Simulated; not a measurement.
**InH₂+ (triplet): inputs that go wrong at distance In1–H2 = 2.692 Å**

2 inputs are run for InH₂+ (triplet) as typed; the log has to tell whether the result can be used and what must change.

The runs use an electronic-structure code, Gaussian basis; the settings change from run to run.

21 further runs of the same task are left out: 15 that didn't finish, 6 set aside as unsound or not needed.

**1. The geometry**

The geometry derives from a PBE0/def2-TZVP stationary point (not a proven minimum). One bond is set to the value named and the two fragments are kept rigid. No spin-orbit coupling is included. Elements past krypton take def2 core potentials.

3 atoms, charge 1, spin multiplicity 3.

Atoms are counted from 1 here; the program's logs count them from 0.

Bond lengths: In1–H3 1.966 Å.

**2. Input 1**

in.yaml

```yaml
crystal:
  periodic: [false, false, false]
  atoms:
    - {symbol: In, position_ang: [0.000000, -0.003640, -0.032697]}
    - {symbol: H, position_ang: [0.000000, 1.561566, 2.157507]}
    - {symbol: H, position_ang: [0.000000, -1.146933, 1.567121]}
basis:
  gaussian: {orbitals: def2-mTZVP}
total_charge: 1
magnetization: {spin_polarized: false, initial_magnetization: 2}
correlation: {method: fic_mrcisd_q_relaxed, electrons: outside_noble_gas, active_space: {window: {electrons: 2, orbitals: 4}, states: [{multiplicity: 3, weights: [0.5, 1, 1, 1]}], root: 0}}
scf: {lower_state_search: full}
frozen_core: true
```

Launch:

```sh
$ dft run in.yaml --threads 1 --pin off --events-out ev --progress --plain --max-ram 2393MiB
```

Output:

```text
Error: YAML parse error: error: line 13 column 1: unknown field `frozen_core`, expected one of crystal, accuracy, basis, kpoints, hamiltonian, magnetization, projection, total_charge, correlation, batch, efield, external_charges, scf, relax, neb, saddle, md, ramp, phonons, dielectric, real_time, elastic, magnetic_configurations, gw, evaluate, workflow, output, checkpoint, execution
  --> <input>:13:1
   |
11 | correlation: {method: fic_mrcisd_q_relaxed, electrons: outside_no…
12 | scf: {lower_state_search: full}
13 | frozen_core: true
   | ^ unknown field `frozen_core`, expected one of crystal, accuracy, basis, kpoints, hamiltonian, magnetization, projection, total_charge, correlation, batch, efield, external_charges, scf, relax, neb, saddle, md, ramp, phonons, dielectric, real_time, elastic, magnetic_configurations, gw, evaluate, workflow, output, checkpoint, execution
```

It took 0.03 s on 1 thread of Arm Neoverse V2, shared host.

Diagnosis: The run was refused. The input holds a key that the program doesn't read here. Cure: remove it or spell it as the reference does.

**3. Input 2**

in.yaml

```yaml
crystal:
  periodic: [false, false, false]
  atoms:
    - {symbol: In, position_ang: [0.000000, -0.003640, -0.032697]}
    - {symbol: H, position_ang: [0.000000, 1.561566, 2.157507]}
    - {symbol: H, position_ang: [0.000000, -1.146933, 1.567121]}
basis:
  gaussian: {orbitals: def2-SVP, fitting: {mean_field: def2-universal-jkfit}}
total_charge: 1
magnetization: {spin_polarized: false, initial_magnetization: 2}
correlation: {method: sc_nevpt2, electrons: outside_noble_gas, active_space: {window: {electrons: 4, orbitals: 4}, states: [{multiplicity: 3, irrep: E1u, weights: [1]}]}}
```

The command is unchanged.

Output:

```text
Functional definition: HF
  name "HF"
  cite "Fock, Z. Phys. 61, 126 (1930) doi:10.1007/BF01340294"
  parent pbe
  exchange = exact_x
  correlation = 0
the irreps are read with x along [0.000, 1.000, 0.000], y along [0.000, 0.000, 1.000] and z along [1.000, 0.000, 0.000] of the geometry given
254 factors; integrals over basis functions are off by at most 5.5e-1 eV
mean field evaluation 1: about -5169.6004 eV, gradient 5.7e0 eV
mean field evaluation 2: about -5170.1271 eV, gradient 2.2e0 eV
mean field evaluation 4: about -5170.1873 eV, gradient 2.8e-1 eV
mean field evaluation 8: about -5170.1991 eV, gradient 1.8e-6 eV
mean field evaluation 16: about -5170.1746 eV, gradient 2.8e-1 eV
mean field -5170.19912640 eV, -190.0013134083 hartree, gradient 1.8e-6 eV, S^2 2.000000; 2 other end points of the search recorded, 0 dependent functions left out
reference -5170.19912640 eV, -190.0013134083 hartree; 12, 10 occupied and 24, 26 virtual orbitals, 254 factors
Error: the irrep E1u is not accepted for these orbitals, which take A', A'', or 1 to 2
```

Run time: 0.18 s. Hardware: 1 thread of Arm Neoverse V2, shared host.

**Diagnosis.** The run stopped with an error. The symmetry label isn't in the molecule's group. Cure: name an irrep that the log lists.

**4. How the runs ended**

| input | level | ended | cause | time |
| --- | --- | --- | --- | --- |
| 1 | MRCISD+Q(relaxed)(2,4)/def2-mTZVP | refused | the input holds a key that the program doesn't read here | 0.03 s |
| 2 | NEVPT2(4,4)/def2-SVP | stopped by an error | the symmetry label isn't in the molecule's group | 0.18 s |

1 refused, 1 stopped by an error.
